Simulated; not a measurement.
# AlNi: how settings move the results

Aim, for AlNi: relax the cell with several choices of cutoff.

Method: DFT r2SCAN, scalar-relativistic, plane waves, PAW.

1 further run of the same task is left out (set aside as unsound or not needed). Runs told in other sessions of the task aren't counted.

## Step 1: The system as given

Symmetry: Cmmm, No. 65, orthorhombic system. The conventional cell has a = 3.877 Å, b = 3.906 Å, c = 3.099 Å, α = 90.00°, β = 90.00°, γ = 90.00°. Around Al (site symmetry mmm) lie 8 Ni at 2.48 to 2.49 Å and 4 Al at 2.75 Å. Ni (site symmetry mmm) has 8 Al at 2.48 to 2.49 Å and 4 Ni at 2.75 Å in its first shell of neighbours.

Structure file:

```xyz
2
Lattice="1.9387 -1.9532 0.0000 1.9387 1.9532 0.0000 0.0000 0.0000 3.0994" Properties=species:S:1:pos:R:3 pbc="T T T"
Al    0.0000    0.0000    0.0000
Ni    1.9387    0.0000    1.5497
```

The structure comes from the Materials Project (structure only); it is used as listed.

## Step 2: The base input

File input.yaml:

```yaml
crystal:
  lattice:
    - [1.938694, -1.95319015, 0.0]
    - [1.938694, 1.95319015, 0.0]
    - [0.0, 0.0, 3.0994300413]
  atoms:
    - { symbol: Al, position: [0.0, 0.0, 0.0] }
    - { symbol: Ni, position: [0.5, 0.5, 0.5] }
basis:
  ecutwfc: 500
kpoints:
  mp_grid: { grid: [16, 16, 14] }
hamiltonian:
  xc: r2scan
scf:
  occupations: { method: gaussian, width: 0.1 }
output:
  forces: true
  stress: true
  eigenvalues: true
  populations: true
```


## Step 3: Relaxation, cutoff: 200 eV

input.yaml, as its differences from that of step 2:

```diff
@@ -9,3 +9,3 @@
 basis:
-  ecutwfc: 500
+  ecutwfc: 200
 kpoints:
@@ -20,2 +20,6 @@
   eigenvalues: true
-  populations: true
+relax:
+  adjacent_minimum: "off"
+  f_tol: 0.01
+  max_steps: 60
+  cell: { stress_tol: 0.05 }
```

Run with:

```bash
$ dft run input.yaml --threads 1 --pin off --max-ram 2560MiB --backend cpu --events-out ev --progress --plain --runs-dir out
```

The program printed:

```text
Warning: basis.ecutwfc = 200 eV is below the records' recommended 500 eV, and the density's cutoff is lower with it unless basis.ecutrho_ratio is high enough to keep the records' density cutoff: compare with a run at a higher cutoff
Warning: RAYON_NUM_THREADS=1 ignored (pool sized by the plan → 1); use --threads N
Engine: dft, x86_64-unknown-linux-gnu
Pseudopotentials: kind: paw
Pseudopotential: Al, paw, valence charge 3, recommended cutoff 500 eV (meta_gga), Al.paw
Pseudopotential: Ni, paw, valence charge 18, recommended cutoff 500 eV (meta_gga), Ni.paw
Functional definition: r2SCAN
  parameter k0 = 0.174
  parameter k1 = 0.065
  parameter a1 = 4.9479
  exchange = r2scan_x(k0 = k0, k1 = k1, a1 = a1)
  correlation = r2scan_c
Crystal: 2 atoms, lattice volume = 23.473 Å³
Basis set: ecut = 200 eV, 155 PW (Γ), exchange–correlation on 60×60×60 points (64 copies of the dense FFT grid, shifted against one another)
Bands: 15, of which v1, the nominal top of the filled ones, is band 11 counted from 1 (10 counted from 0)
Symmetry: 8 space group operations
Space group: Cmmm (ITA 65), of the structure as read, at distance tolerance 2.9e-5 Å
k-points: 584 of 3584
Non-local potential: Al, projectors of the file, l = 0: 2, l = 1: 2, l = 2: 1
Non-local potential: Ni, projectors of the file, l = 0: 3, l = 1: 2, l = 2: 3, l = 3: 1
PAW form: soft (Blöchl's): semilocal exchange-correlation on the pseudo side does not see the compensation charge
PAW frozen core: Al, regenerated for the run's functional (the file was generated under x = pbe(κ = 0.804, μ = 0.2195149727645171), c = pbe(β = 0.06672455060314922))
PAW frozen core: Ni, regenerated for the run's functional (the file was generated under x = pbe(κ = 0.804, μ = 0.2195149727645171), c = pbe(β = 0.06672455060314922))
PAW one-centre angular grid: Al, 302 points (default); XC on 160 Gauss nodes
PAW one-centre angular grid: Ni, 590 points (default); XC on 160 Gauss nodes
Initial density: superposition of atomic densities (neutral atoms: chi_scale 0, normalization atom), corrected by the library's trained network
Initial wavefunctions: pseudopotential atomic-orbital guess
Functional: x = r2scan, c = r2scan; τ floored in thin density (d = 2e-4 eV/Å³)
SCF iter   1: F=—  HF=-6373.064962 eV  |F-HF|=—  |Δ(HF+E_count)|=         —  Δρ=1.74e-1  dr2=2.73e0  dr2_τ=4.66e-1  ethr=1.77e-3  ⟨swp⟩=4.1  Hψ=38645  notcnv=0
preconditioner: auto → none  [metal: Δε(μ)=0.001 eV  Ē_g=10.106 eV  σ=0.100 eV  W_gap=0.01  n_scr=6 (ndim 8)  ℏωp=27.6 eV  f_vac=0.005  D(μ)=1.04/eV (n_scr^D=6)  sad-step TF]
SCF iter   2: F=—  HF=-6372.802425 eV  |F-HF|=—  |Δ(HF+E_count)|=   2.63e-1  Δρ=2.32e-1  dr2=9.39e0  dr2_τ=2.13e-2  ethr=1.77e-3  ⟨swp⟩=3.0  Hψ=23935  notcnv=0  defer=185
SCF iter   3: F=—  HF=-6371.734341 eV  |F-HF|=—  |Δ(HF+E_count)|=    1.07e0  Δρ=3.35e-2  dr2=7.24e-2  dr2_τ=6.63e-3  ethr=1.77e-3  ⟨swp⟩=2.2  Hψ=21799  notcnv=0  defer=236
SCF iter   4: F=—  HF=-6371.670254 eV  |F-HF|=—  |Δ(HF+E_count)|=   6.41e-2  Δρ=8.51e-3  dr2=9.47e-3  dr2_τ=4.60e-4  ethr=3.45e-4  ⟨swp⟩=2.0  Hψ=21307  notcnv=0  defer=214
SCF iter   5: F=—  HF=-6371.676587 eV  |F-HF|=—  |Δ(HF+E_count)|=   6.33e-3  Δρ=4.57e-3  dr2=2.72e-3  dr2_τ=1.40e-5  ethr=4.51e-5  ⟨swp⟩=1.0  Hψ=10789  notcnv=0  defer=213
SCF iter   6: F=—  HF=-6371.676478 eV  |F-HF|=—  |Δ(HF+E_count)|=   1.09e-4  Δρ=3.36e-4  dr2=2.37e-5  dr2_τ=1.43e-7  ethr=1.30e-5  ⟨swp⟩=2.3  Hψ=11703  notcnv=0  defer=213
SCF iter   7: F=—  HF=-6371.676475 eV  |F-HF|=—  |Δ(HF+E_count)|=   2.60e-6  Δρ=1.66e-5  dr2=2.76e-8  dr2_τ=3.91e-9  ethr=4.76e-10  ⟨swp⟩=4.4  Hψ=33456  notcnv=0
SCF iter   8: F=-6371.676475 eV  HF=-6371.676475 eV  |F-HF|=2.49e-8  |Δ(HF+E_count)|=   5.51e-9  Δρ=1.37e-5  dr2=3.10e-8  dr2_τ=2.00e-10  ethr=1.31e-10  ⟨swp⟩=1.9  Hψ=25927  notcnv=0
the search or the solves at the SCF's close seem to have found levels that the self-consistency loop had missed (the run counts 1). By its estimate they hold under 1e-12 electrons; where the run keeps them, the occupations were computed again with them
SCF 1 converged in 8 iterations: F = -6371.676475 eV  dr2 = 3.10e-8
relax step   1: F+E_penalty+E_count = -6371.67647519 eV  Δ(F+E_penalty+E_count) = +0.000e0 eV  max|allowed force component| = 5.784e-29 eV/Å  Δτ_max = 0.0000 Å  P = +7.051 GPa  Ω = 23.473 Å³  (8 SCF iters, dr2 threshold 1.00e-7 eV, accepted)
[... from here on, the SCF cycles and remarks between the steps are left out, and one step in 2 is shown ...]
relax step   2: F+E_penalty+E_count = -6369.86544226 eV  Δ(F+E_penalty+E_count) = +1.811e0 eV  max|allowed force component| = 2.485e-29 eV/Å  Δτ_max = 0.0000 Å  P = -44.790 GPa  Ω = 24.034 Å³  energy of the carried Pulay correction = -1.740e0 eV  (7 SCF iters, dr2 threshold 2.00e-7 eV, rejected (line search))
relax step   4: F+E_penalty+E_count = -6371.41057963 eV  Δ(F+E_penalty+E_count) = +3.757e-2 eV  max|allowed force component| = 9.466e-30 eV/Å  Δτ_max = 0.0000 Å  P = -0.901 GPa  Ω = 23.559 Å³  energy of the carried Pulay correction = -2.676e-1 eV  (5 SCF iters, dr2 threshold 2.00e-7 eV, rejected (line search))
relax step   6: F+E_penalty+E_count = -6371.69530039 eV  Δ(F+E_penalty+E_count) = -2.563e-1 eV  max|allowed force component| = 0.000e0 eV/Å  Δτ_max = 0.0000 Å  P = +6.499 GPa  Ω = 23.549 Å³  stress off target by 8.29e0 GPa  SCF on the basis re-selected at this cell (its energy is not comparable with the rows above)  (7 SCF iters)
relax step   8: F+E_penalty+E_count = -6371.40321920 eV  Δ(F+E_penalty+E_count) = +7.475e-2 eV  max|allowed force component| = 1.541e-33 eV/Å  Δτ_max = 0.0000 Å  P = +0.363 GPa  Ω = 23.644 Å³  energy of the carried Pulay correction = -2.943e-1 eV  (6 SCF iters, dr2 threshold 2.00e-7 eV, accepted)
relax step  10: F+E_penalty+E_count = -6371.68544079 eV  Δ(F+E_penalty+E_count) = -2.993e-1 eV  max|allowed force component| = 6.212e-30 eV/Å  Δτ_max = 0.0000 Å  P = +6.595 GPa  Ω = 23.649 Å³  stress off target by 8.54e0 GPa  SCF on the basis re-selected at this cell (its energy is not comparable with the rows above)  (9 SCF iters)
relax step  12: F+E_penalty+E_count = -6371.45972965 eV  Δ(F+E_penalty+E_count) = -8.350e-2 eV  max|allowed force component| = 6.311e-30 eV/Å  Δτ_max = 0.0000 Å  P = -0.002 GPa  Ω = 23.722 Å³  energy of the carried Pulay correction = -2.275e-1 eV  (6 SCF iters, dr2 threshold 2.00e-7 eV, accepted)
relax step  14: F+E_penalty+E_count = -6371.68446438 eV  Δ(F+E_penalty+E_count) = -2.247e-1 eV  max|allowed force component| = 6.508e-30 eV/Å  Δτ_max = 0.0000 Å  P = +6.265 GPa  Ω = 23.722 Å³  stress off target by 8.32e0 GPa  SCF on the basis re-selected at this cell (its energy is not comparable with the rows above)  (9 SCF iters)
relax step  16: F+E_penalty+E_count = -6371.39800307 eV  Δ(F+E_penalty+E_count) = +9.627e-2 eV  max|allowed force component| = 9.861e-32 eV/Å  Δτ_max = 0.0000 Å  P = +0.318 GPa  Ω = 23.815 Å³  energy of the carried Pulay correction = -2.887e-1 eV  (6 SCF iters, dr2 threshold 2.00e-7 eV, accepted)
relax step  18: F+E_penalty+E_count = -6371.68515578 eV  Δ(F+E_penalty+E_count) = -3.021e-1 eV  max|allowed force component| = 1.972e-31 eV/Å  Δτ_max = 0.0000 Å  P = +5.918 GPa  Ω = 23.820 Å³  stress off target by 7.98e0 GPa  SCF on the basis re-selected at this cell (its energy is not comparable with the rows above)  (7 SCF iters)
relax step  20: F+E_penalty+E_count = -6371.39776148 eV  Δ(F+E_penalty+E_count) = -3.356e-3 eV  max|allowed force component| = 1.262e-29 eV/Å  Δτ_max = 0.0000 Å  P = +0.002 GPa  Ω = 23.913 Å³  energy of the carried Pulay correction = -2.894e-1 eV  (3 SCF iters, dr2 threshold 7.69e-8 eV, accepted)
relax step  22: F+E_penalty+E_count = -6371.41264768 eV  Δ(F+E_penalty+E_count) = +2.572e-1 eV  max|allowed force component| = 6.114e-30 eV/Å  Δτ_max = 0.0000 Å  P = +0.016 GPa  Ω = 23.997 Å³  energy of the carried Pulay correction = -2.587e-1 eV  (6 SCF iters, dr2 threshold 2.00e-7 eV, accepted)
relax step  24: F+E_penalty+E_count = -6371.47761370 eV  Δ(F+E_penalty+E_count) = +2.102e-1 eV  max|allowed force component| = 9.861e-32 eV/Å  Δτ_max = 0.0000 Å  P = +0.030 GPa  Ω = 24.066 Å³  energy of the carried Pulay correction = -2.111e-1 eV  (6 SCF iters, dr2 threshold 2.00e-7 eV, accepted)
relax step  26: F+E_penalty+E_count = -6371.67641109 eV  Δ(F+E_penalty+E_count) = -2.003e-1 eV  max|allowed force component| = 1.972e-30 eV/Å  Δτ_max = 0.0000 Å  P = +3.864 GPa  Ω = 24.066 Å³  stress off target by 4.45e0 GPa  SCF on the basis re-selected at this cell (its energy is not comparable with the rows above)  (9 SCF iters)
relax step  28: F+E_penalty+E_count = -6371.66508606 eV  Δ(F+E_penalty+E_count) = -1.787e-1 eV  max|allowed force component| = 2.485e-29 eV/Å  Δτ_max = 0.0000 Å  P = +3.549 GPa  Ω = 24.129 Å³  stress off target by 4.15e0 GPa  SCF on the basis re-selected at this cell (its energy is not comparable with the rows above)  (10 SCF iters)
relax step  30: F+E_penalty+E_count = -6371.66994149 eV  Δ(F+E_penalty+E_count) = -1.797e-1 eV  max|allowed force component| = 5.009e-29 eV/Å  Δτ_max = 0.0000 Å  P = +3.162 GPa  Ω = 24.186 Å³  stress off target by 3.50e0 GPa  SCF on the basis re-selected at this cell (its energy is not comparable with the rows above)  (7 SCF iters)
relax step  32: F+E_penalty+E_count = -6371.51439209 eV  Δ(F+E_penalty+E_count) = -9.439e-3 eV  max|allowed force component| = 6.311e-30 eV/Å  Δτ_max = 0.0000 Å  P = +0.015 GPa  Ω = 24.238 Å³  energy of the carried Pulay correction = -1.561e-1 eV  (4 SCF iters, dr2 threshold 2.00e-7 eV, accepted)
relax step  34: F+E_penalty+E_count = -6371.54702294 eV  Δ(F+E_penalty+E_count) = +1.299e-1 eV  max|allowed force component| = 9.861e-32 eV/Å  Δτ_max = 0.0000 Å  P = +0.002 GPa  Ω = 24.281 Å³  energy of the carried Pulay correction = -1.302e-1 eV  (6 SCF iters, dr2 threshold 2.00e-7 eV, accepted)
relax step  36: F+E_penalty+E_count = -6371.57959333 eV  Δ(F+E_penalty+E_count) = +1.095e-1 eV  max|allowed force component| = 9.861e-32 eV/Å  Δτ_max = 0.0000 Å  P = +0.004 GPa  Ω = 24.317 Å³  energy of the carried Pulay correction = -1.097e-1 eV  (6 SCF iters, dr2 threshold 2.00e-7 eV, accepted)
relax step  38: F+E_penalty+E_count = -6371.59508002 eV  Δ(F+E_penalty+E_count) = +1.029e-1 eV  max|allowed force component| = 9.861e-32 eV/Å  Δτ_max = 0.0000 Å  P = +0.006 GPa  Ω = 24.351 Å³  energy of the carried Pulay correction = -1.032e-1 eV  (6 SCF iters, dr2 threshold 2.00e-7 eV, accepted)
relax step  40: F+E_penalty+E_count = -6371.66815868 eV  Δ(F+E_penalty+E_count) = +6.818e-2 eV  max|allowed force component| = 6.212e-30 eV/Å  Δτ_max = 0.0000 Å  P = +0.001 GPa  Ω = 24.374 Å³  energy of the carried Pulay correction = -6.828e-2 eV  (6 SCF iters, dr2 threshold 2.00e-7 eV, accepted)
relax step  42: F+E_penalty+E_count = -6371.65810896 eV  Δ(F+E_penalty+E_count) = +7.136e-2 eV  max|allowed force component| = 2.485e-29 eV/Å  Δτ_max = 0.0000 Å  P = -0.578 GPa  Ω = 24.398 Å³  energy of the carried Pulay correction = -7.143e-2 eV  (6 SCF iters, dr2 threshold 2.00e-7 eV, accepted)
relax step  44: F+E_penalty+E_count = -6371.67811042 eV  Δ(F+E_penalty+E_count) = +1.537e-3 eV  max|allowed force component| = 6.212e-30 eV/Å  Δτ_max = 0.0000 Å  P = -0.010 GPa  Ω = 24.391 Å³  energy of the carried Pulay correction = -5.144e-2 eV  (3 SCF iters, dr2 threshold 4.50e-8 eV, accepted)
relax step  46: F+E_penalty+E_count = -6371.67489725 eV  Δ(F+E_penalty+E_count) = +5.480e-2 eV  max|allowed force component| = 6.114e-30 eV/Å  Δτ_max = 0.0000 Å  P = +0.334 GPa  Ω = 24.410 Å³  energy of the carried Pulay correction = -5.491e-2 eV  (6 SCF iters, dr2 threshold 2.00e-7 eV, accepted)
relax step  48: F+E_penalty+E_count = -6371.65771552 eV  Δ(F+E_penalty+E_count) = +2.422e-3 eV  max|allowed force component| = 7.704e-34 eV/Å  Δτ_max = 0.0000 Å  P = -0.012 GPa  Ω = 24.415 Å³  energy of the carried Pulay correction = -7.209e-2 eV  (4 SCF iters, dr2 threshold 7.73e-9 eV, accepted)
relax step  50: F+E_penalty+E_count = -6371.64384611 eV  Δ(F+E_penalty+E_count) = +7.432e-2 eV  max|allowed force component| = 7.889e-31 eV/Å  Δτ_max = 0.0000 Å  P = -0.524 GPa  Ω = 24.440 Å³  energy of the carried Pulay correction = -7.440e-2 eV  (6 SCF iters, dr2 threshold 2.00e-7 eV, accepted)
relax step  52: F+E_penalty+E_count = -6371.72109636 eV  Δ(F+E_penalty+E_count) = -5.877e-2 eV  max|allowed force component| = 2.485e-29 eV/Å  Δτ_max = 0.0000 Å  P = +1.452 GPa  Ω = 24.434 Å³  stress off target by 1.71e0 GPa  SCF on the basis re-selected at this cell (its energy is not comparable with the rows above)  (10 SCF iters)
relax step  54: F+E_penalty+E_count = -6371.65089128 eV  Δ(F+E_penalty+E_count) = +1.901e-2 eV  max|allowed force component| = 9.861e-32 eV/Å  Δτ_max = 0.0000 Å  P = +0.037 GPa  Ω = 24.457 Å³  energy of the carried Pulay correction = -7.032e-2 eV  (4 SCF iters, dr2 threshold 2.00e-7 eV, accepted)
relax step  56: F+E_penalty+E_count = -6371.72229763 eV  Δ(F+E_penalty+E_count) = -7.381e-2 eV  max|allowed force component| = 6.114e-30 eV/Å  Δτ_max = 0.0000 Å  P = +1.312 GPa  Ω = 24.458 Å³  stress off target by 1.36e0 GPa  SCF on the basis re-selected at this cell (its energy is not comparable with the rows above)  (7 SCF iters)
relax step  58: F+E_penalty+E_count = -6371.65691783 eV  Δ(F+E_penalty+E_count) = +1.943e-3 eV  max|allowed force component| = 2.544e-29 eV/Å  Δτ_max = 0.0000 Å  P = +0.004 GPa  Ω = 24.480 Å³  energy of the carried Pulay correction = -6.547e-2 eV  (3 SCF iters, dr2 threshold 2.05e-8 eV, accepted)
relax step  60: F+E_penalty+E_count = -6371.66233164 eV  Δ(F+E_penalty+E_count) = +6.032e-2 eV  max|allowed force component| = 6.508e-30 eV/Å  Δτ_max = 0.0000 Å  P = -0.007 GPa  Ω = 24.500 Å³  energy of the carried Pulay correction = -6.039e-2 eV  (7 SCF iters, accepted)
relax step  61: F+E_penalty+E_count = -6371.72839205 eV  Δ(F+E_penalty+E_count) = -6.606e-2 eV  max|allowed force component| = 6.508e-30 eV/Å  Δτ_max = 0.0000 Å  P = +1.156 GPa  Ω = 24.500 Å³  stress off target by 1.28e0 GPa  SCF on the basis re-selected at this cell (its energy is not comparable with the rows above)  (7 SCF iters)
[... 1 line left out ...]
Step failed. What follows is not a result of the run: it is the report of the last solve that finished, which converged after 7 SCF iterations.
Free energy (F): -6371.728392 eV
Harris-Foulkes:  -6371.728392 eV  (|F-HF|=9.09e-13)
Internal energy: -6371.724176 eV  (E = F + TS)
E sigma→0 (E₀):  -6371.726284 eV
Entropy (-TS):   -0.004216 eV (-2.108 meV/atom)
Fermi energy:    13.163627 eV
--- Per-component energies (eV) ---
  E_band       = -382.627860
  E_kinetic    = 346.643713
  E_local      = -4545.223439  (includes V_loc(G=0)·N_el)
  E_nonlocal   = 690.214136
  E_hartree    = 1973.503064
  E_xc         = -118.908092
  E_vxc        = -153.354124  (∫ρ·V_xc dr)
  E_paw        = -2170.200373  (= ΣΔE_a)
  E_vpaw       = -678.347666  (= ΣTr[D̂ρ^β])
  E_aug_tail   = 0.040871  (compensation charges beyond the density's cutoff)
  E_vtau       = 10.392558  (kinetic-family band-sum trace: ∫τ·v_τ [+ j·A + Jᵃ·Aᵃ] dr)
  E_ewald      = -2547.433880
  E_core_change = -0.360177  (= ΣΔE_core)
  E_smearing   = -0.004216  (= −TS)
  E_closure    = -0.000000  (closes the sum)
  Σ components = -6371.728392   (vs F -6371.728392, Δ=0.00e0)
--- Forces (eV/Å), atoms counted from 1 ---
  atom   1  Al    -0.00000000     0.00000000     0.00000000
  atom   2  Ni     0.00000000     0.00000000     0.00000000
  max |Σ_I F_I| component: 1.22e-29 eV/Å
--- Stress (GPa, compression-positive) ---
        1.081288      -0.000000      -0.000000
       -0.000000       1.284426       0.000000
       -0.000000       0.000000       1.102574
  P = ⅓ Tr σ = 1.1561 GPa (11.561 kbar)
--- Band table (eV; the first three rows and the last of 584) ---
  k-point 0: bands = ["-95.6983", "-53.7801", "-53.7118", "-53.6945", "1.9149", "9.8506", "10.1947", "11.7867", "11.7940", "11.8237", "16.5668", "19.9458", "21.3186", "21.3417", "21.7180"]
  k-point 1: bands = ["-95.6942", "-53.7703", "-53.7028", "-53.6854", "1.9966", "9.8207", "10.2110", "11.7868", "11.7930", "11.8166", "15.8225", "20.7945", "21.4129", "21.4357", "21.7232"]
  k-point 2: bands = ["-95.6818", "-53.7407", "-53.6755", "-53.6579", "2.2408", "9.7026", "10.2577", "11.7685", "11.7987", "11.8119", "14.5240", "21.6920", "21.7141", "21.7381", "22.4069"]
  k-point 583: bands = ["-95.7622", "-54.0497", "-54.0401", "-53.9927", "8.8329", "9.1805", "9.1878", "11.3703", "11.9790", "15.5218", "16.0184", "16.0833", "16.8346", "16.8831", "17.4350"]
End of that report.
Error: variable-cell relaxation did not converge after 61 `relax_step` rows, as none of its last 20 fresh-basis SCF(s) at a relaxed cell met both thresholds with a finite energy. The last misses `relax.cell.stress_tol`: largest allowed force component 6.51e-30 eV/Å (`relax.f_tol` 1.00e-2 eV/Å), stress off the target on the free part of the cell 1.28e0 GPa (`relax.cell.stress_tol` 5.00e-2 GPa), F+E_penalty+E_count -6371.72839205 eV. The closest is row 59, whose structure comes with this error. Larger ratio of force or stress to its threshold at each such SCF whose figures are numbers: 165.844, 170.823, 166.381, 159.555, 135.634, 100.878, 89.097, 82.953, 70.078, 58.384, 48.992, 46.358, 29.432, 32.116, 31.294, 34.968, 34.223, 27.253, 25.516, 25.689. The dense FFT grid had 15×15×15 points at the cell where the steps before the first such SCF started and at every such SCF. After the last such SCF `relax.max_steps` ran out. If the threshold ratios fall while the rows' cell is stable, continue in a new run from this error's structure with a larger `relax.max_steps`. Ratios that fall only as the cell collapses won't converge, and for ratios that don't fall see `relax.cell`. Where this run's directory can be resumed (`checkpoint.write`), a resume goes on for up to `relax.max_steps` more
  cell:  # Å, volume = 24.4802 Å³
    - [1.9619663575810429, -1.9694197043810886, 2.425460819879886e-31]
    - [1.9619663575810429, 1.9694197043810886, 1.369164294160946e-31]
    - [3.033272675814129e-31, -8.380948430274701e-32, 3.1677745554849226]
  atoms:
    - { symbol: Al, position: [1.7815672545804066e-36, 7.969590099379209e-37, 0.0] }
    - { symbol: Ni, position: [0.5, 0.5, 0.5] }
```

Run time: 18 min. Hardware: 1 thread of Intel Xeon at 2.50GHz (Skylake/Cascade Lake), shared host; peak memory 0.42 GiB.

The run did not end at a result.

(Continued in part 2 of 4.)
